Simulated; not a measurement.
# ThTe: response to a displaced atom, part 2 of 2

Aim: deform ThTe (atom 1 (Th) moved by (0.046, 0.046, 0.046) Å) and compute stress, forces and field gradients with LAPW, PAW and all-electron datasets made for the crystal.

DFT PBE; a database cell (COD). «Crystal datasets» are all-electron PAW datasets made for this crystal.

### Step 5. Datasets made for this crystal

Contents of input.yaml:

```yaml
crystal:
  lattice:
    - [3.827, 0.0, 0.0]
    - [0.0, 3.827, 0.0]
    - [0.0, 0.0, 3.827]
  atoms:
    - { symbol: Th, position: [0.0120689835, 0.0120689835, 0.0120689835] }
    - { symbol: Te, position: [0.5, 0.5, 0.5] }
kpoints:
  mp_grid: { grid: [9, 9, 9] }
scf:
  occupations: { method: fermi_dirac, width: 0.05 }
hamiltonian:
  xc: pbe
  pseudopotentials: { kind: all_electron, datasets: crystal }
output:
  forces: true
  stress: true
  eigenvalues: true
  efg: { contact_densities: true }
```

Launch:

```
dft run input.yaml --threads 1 --pin off --max-ram 2048MiB --backend cpu --events-out ev --progress --plain --runs-dir out
```

Standard output:

```text
hamiltonian.pseudopotentials.datasets: crystal makes datasets for this crystal and solves the spheres of its atoms anew in each pass: cutoff 280.0 eV, the density's 1120.0 eV; for an error of 0.50 meV an atom under PBE, 1.0 meV for the cell; an energy difference from a run of another recipe may be off by several times the error for the cell, under r2SCAN by more, where some 0.1 meV an atom stays at smaller errors; Te in spheres of 1.376 Å, 16 of its electrons in bands; Th in spheres of 1.376 Å, 12 of its electrons in bands
band count auto-derived: 27 (N_el = 28.0; filled up to band 14; 18 by the electrons, moments and atoms)
Te, Th: output.efg is read without spin–orbit coupling, which moves field gradients at and beside such atoms by some per cent and up to a factor of two; PAW files take it under magnetization.noncollinear and magnetization.spin_orbit
Engine: dft
Pseudopotentials: kind: all_electron
Pseudopotential: Th, paw, valence charge 12, recommended cutoff 280 eV (normal), Koelling and Harmon's equation, gaussian nucleus
Pseudopotential: Te, paw, valence charge 16, recommended cutoff 280 eV (normal), Koelling and Harmon's equation, gaussian nucleus
Functional definition: PBE
  parameter kappa = 0.804
  parameter beta = 0.06672455060314922
  exchange = pbe_x(kappa = kappa, mu = beta*pi^2/3)
  correlation = pbe_c(beta = beta)
Crystal: 2 atoms, lattice volume = 56.050 Å³
Basis set: ecut = 280 eV, 619 PW (Γ), exchange–correlation on 48×48×48 points (8 copies of the dense FFT grid, shifted against one another)
Bands: 27, of which v1, the nominal top of the filled ones, is band 14 counted from 1 (13 counted from 0)
Symmetry: 6 space group operations
Space group: R3m (ITA 160), of the structure as read, at distance tolerance 3.8e-5 Å
k-points: 85 of 729 (time reversal used)
Non-local potential: Th, projectors of the file, l = 0: 2, l = 1: 2, l = 2: 1, l = 3: 2
Non-local potential: Te, projectors of the file, l = 0: 1, l = 1: 1, l = 2: 2
PAW form: soft (Blöchl's): semilocal exchange-correlation on the pseudo side does not see the compensation charge
PAW one-centre angular grid: Th, 590 points (default); XC on its mesh's 1799 points in the sphere
PAW one-centre angular grid: Te, 590 points (default); XC on its mesh's 1857 points in the sphere
Initial density: superposition of atomic densities (neutral atoms: chi_scale 0, normalization atom)
Initial wavefunctions: pseudopotential atomic-orbital guess
Functional: x = pbe(κ = 0.804, μ = 0.2195149727645171), c = pbe(β = 0.06672455060314922)
iter 1 solved again at ethr=1.04e-2 eV; its pass at ethr=1.00e-1 eV (dr2=2.92e0 eV) is discarded
SCF iter   1: F=—  HF=-904190.188302 eV  |F-HF|=—  |Δ(HF+E_count)|=         —  Δρ=6.54e-2  dr2=2.90e0  ethr=1.04e-2  ⟨swp⟩=3.0  Hψ=11916  notcnv=0
preconditioner: auto → Kerker (q_TF=auto, 2.430 Å⁻¹)  [metal: Δε(μ)=0.007 eV  Ē_g=13.582 eV  σ=0.050 eV  W_gap=0.04  n_scr=18 (ndim 8)  ℏωp=19.8 eV  f_vac=0.000  D(μ)=1.27/eV (n_scr^D=6)]
SCF iter   2: F=—  HF=-904189.850774 eV  |F-HF|=—  |Δ(HF+E_count)|=   3.38e-1  Δρ=4.11e-2  dr2=1.21e0  ethr=1.04e-2  ⟨swp⟩=2.0  Hψ=4590  notcnv=0
iter 3 solved again at ethr=6.13e-5 eV; its pass at ethr=4.30e-3 eV (dr2=1.72e-2 eV) is discarded
SCF iter   3: F=—  HF=-904189.305130 eV  |F-HF|=—  |Δ(HF+E_count)|=   5.46e-1  Δρ=6.92e-3  dr2=1.73e-2  ethr=6.13e-5  ⟨swp⟩=2.5  Hψ=11754  notcnv=0  defer=28
SCF iter   4: F=—  HF=-904189.327049 eV  |F-HF|=—  |Δ(HF+E_count)|=   2.19e-2  Δρ=2.13e-3  dr2=3.31e-3  ethr=6.13e-5  ⟨swp⟩=3.2  Hψ=4790  notcnv=0  defer=2
SCF iter   5: F=—  HF=-904189.327184 eV  |F-HF|=—  |Δ(HF+E_count)|=   1.35e-4  Δρ=7.44e-4  dr2=4.34e-4  ethr=1.18e-5  ⟨swp⟩=3.0  Hψ=4141  notcnv=0  defer=2
SCF iter   6: F=—  HF=-904189.326959 eV  |F-HF|=—  |Δ(HF+E_count)|=   2.25e-4  Δρ=3.05e-4  dr2=6.82e-5  ethr=1.55e-6  ⟨swp⟩=3.0  Hψ=5419  notcnv=0  defer=2
SCF iter   7: F=—  HF=-904189.326931 eV  |F-HF|=—  |Δ(HF+E_count)|=   2.80e-5  Δρ=1.35e-4  dr2=1.32e-5  ethr=2.44e-7  ⟨swp⟩=3.0  Hψ=4257  notcnv=0  defer=2
SCF iter   8: F=—  HF=-904189.326919 eV  |F-HF|=—  |Δ(HF+E_count)|=   1.16e-5  Δρ=5.57e-5  dr2=2.28e-6  ethr=4.72e-8  ⟨swp⟩=3.0  Hψ=3810  notcnv=0  defer=2
SCF iter   9: F=—  HF=-904189.326918 eV  |F-HF|=—  |Δ(HF+E_count)|=   1.48e-6  Δρ=9.73e-6  dr2=5.01e-8  ethr=8.14e-9  ⟨swp⟩=3.0  Hψ=4290  notcnv=0  defer=2
SCF iter  10: F=-904189.326918 eV  HF=-904189.326918 eV  |F-HF|=3.38e-9  |Δ(HF+E_count)|=   5.59e-8  Δρ=2.60e-6  dr2=2.64e-9  ethr=1.79e-10  ⟨swp⟩=3.8  Hψ=4474  notcnv=0  defer=1
SCF 1 converged in 10 iterations: F = -904189.326918 eV  dr2 = 2.64e-9
  Residual-converged pass: ⟨swp⟩=4.0  Hψ=5170  notcnv=0  max |occ|·‖R‖ = 5.2e-6 eV (tolerance 5.3e-6 eV)  dr2=2.63e-9  dr2_onsite=3.67e-9  max |Δocc| = 1.5e-9
SCF converged after 10 iterations
Free energy (F): -904189.326918 eV
Harris-Foulkes:  -904189.326918 eV  (|F-HF|=3.38e-9)
Internal energy: -904189.314989 eV  (E = F + TS)
E sigma→0 (E₀):  -904189.320953 eV
Entropy (-TS):   -0.011929 eV (-5.965 meV/atom)
Past the cutoff: the bands carry plane waves up to 1.75 times it, of which those up to 1.5 times it add -0.000625 eV an atom, each by itself; the spheres take 0.000159 eV an atom off the energy for waves past 1.75 times it
By the cutoff:   a pressure is off by up to 0.005 GPa (1.2 times the spheres' own share and the shells' term, over an atom's volume, and 0.004 GPa: a bound that held against runs at twice the plane waves)
Past the cutoffs: a stress includes 0.0004 GPa for waves and charges beyond them, in addition to the slope of what the spheres take
In the spheres:  the bands' charges fall short by 2.7e-6 e at most (sound up to 1e-3)
Fermi energy:    19.999272 eV
--- Per-component energies (eV) ---
  The terms above E_closure are by the made datasets' own strengths, without shells solved beside the bands.
--- Forces (eV/Å), atoms counted from 1 ---
  atom   1  Th    -0.20812113    -0.20812113    -0.20812113
  atom   2  Te     0.20811137     0.20811137     0.20811137
  max |Σ_I F_I| component: 9.76e-6 eV/Å
--- Stress (GPa, compression-positive) ---
        2.055149       0.150851       0.150851
        0.150851       2.055149       0.150851
        0.150851       0.150851       2.055149
  P = ⅓ Tr σ = 2.0551 GPa (20.551 kbar)
--- PAW observables at the nuclei: V_zz in 10²¹ V/m², potentials from the cell's mean, atoms counted from 1 ---
  atom   1  Th V_zz =    -0.396059   η = 0.0000   by run symmetry: allowed
            electrostatic potential = -20420.792041 V   contact ρ = 31047182.015238 e/Å³
  atom   2  Te V_zz =    -0.227283   η = 0.0000   by run symmetry: allowed
            electrostatic potential = -8656.118123 V   contact ρ = 1468544.387079 e/Å³
--- Band table (eV; the first three rows and the last of 85) ---
  k-point 0: bands = ["-20.0907", "-17.5361", "-17.5357", "-17.5357", "-17.5316", "-17.5316", "2.2309", "2.2350", "2.2350", "6.8541", "17.7441", "17.7441", "17.9986", "18.1558", "18.1558", "21.3521", "21.3521", "21.3529", "21.6132", "21.8270", "22.7914", "22.7967", "22.7967", "23.3155"]
  k-point 1: bands = ["-20.0866", "-17.5363", "-17.5360", "-17.5358", "-17.5316", "-17.5307", "2.0923", "2.2457", "2.2477", "7.0376", "16.8818", "17.7431", "17.8859", "18.1247", "18.6331", "21.2670", "21.3335", "21.3343", "21.7908", "22.1643", "22.5218", "22.5241", "22.9945", "23.3613"]
  k-point 2: bands = ["-20.0763", "-17.5369", "-17.5366", "-17.5357", "-17.5315", "-17.5285", "1.7698", "2.2783", "2.2801", "7.4975", "15.5204", "17.5826", "17.6144", "18.2286", "19.5231", "21.0178", "21.3180", "21.3190", "21.7096", "22.3039", "22.3067", "22.6676", "23.5251", "23.8863"]
  k-point 84: bands = ["-19.9926", "-17.5402", "-17.5399", "-17.5395", "-17.5203", "-17.5203", "1.7086", "1.7199", "1.7207", "8.7083", "14.2093", "14.2154", "14.4519", "21.3718", "21.4146", "21.4150", "22.0428", "22.0593", "22.0601", "22.1121", "23.6221", "24.0710", "24.0730", "26.5020"]
```

It took 24 s on 1 thread of AMD EPYC 9R14 (Zen 4), shared host; peak memory 0.9 GiB.

Read from it: pressure 2.06 GPa; no gap; largest force 0.360 eV/Å; Vzz Th1 -0.40 (η = 0.00), Te2 -0.23 (η = 0.00) (10²¹ V/m²).

### Step 6. Stress and forces compared

Stress (GPa, compression positive):

```csv
method,xx,yy,zz,yz,xz,xy
LAPW,2.06,2.06,2.06,0.15,0.15,0.15
PAW,2.00,2.00,2.00,0.15,0.15,0.15
crystal datasets,2.06,2.06,2.06,0.15,0.15,0.15
```

Forces (eV/Å):

```csv
atom,LAPW x,LAPW y,LAPW z,PAW x,PAW y,PAW z,crystal datasets x,crystal datasets y,crystal datasets z
Th1,-0.208,-0.208,-0.208,-0.208,-0.208,-0.208,-0.208,-0.208,-0.208
Te2,0.208,0.208,0.208,0.208,0.208,0.208,0.208,0.208,0.208
```

| method | pressure (GPa) | largest force (eV/Å) | Vzz Th1 (10²¹ V/m²) | Vzz Te2 (10²¹ V/m²) | SCF cycles, all passes | time |
| --- | --- | --- | --- | --- | --- | --- |
| LAPW | 2.06 | 0.361 | – | – | 10 | 25 s |
| PAW | 2.00 | 0.360 | -0.39 | -0.23 | 6 | 8.3 s |
| crystal datasets | 2.06 | 0.360 | -0.40 | -0.23 | 10 | 24 s |

### Step 7. What came out

What follows sums up all 2 parts.

```
                                 quantity                                           value
                                 pressure  LAPW 2.06, PAW 2.00, crystal datasets 2.06 GPa
largest shear or deviatoric stress (LAPW)                                        0.15 GPa
              force on Th1 along the move                                     -0.361 eV/Å
```

Th1 feels a force against its move, a stiffness of 4.51 eV/Å² with all periodic images moving together. No run of the undeformed cell stands beside it, so the pressure holds what the given cell had before the change. PAW: stress within 0.05 GPa of LAPW, forces within 1 meV/Å. Crystal datasets: stress within 0.01 GPa of LAPW, forces within 1 meV/Å. Spin-orbit coupling is left out, though the cell holds Th; in elements this heavy it can shift bands and gaps by tenths of an eV.
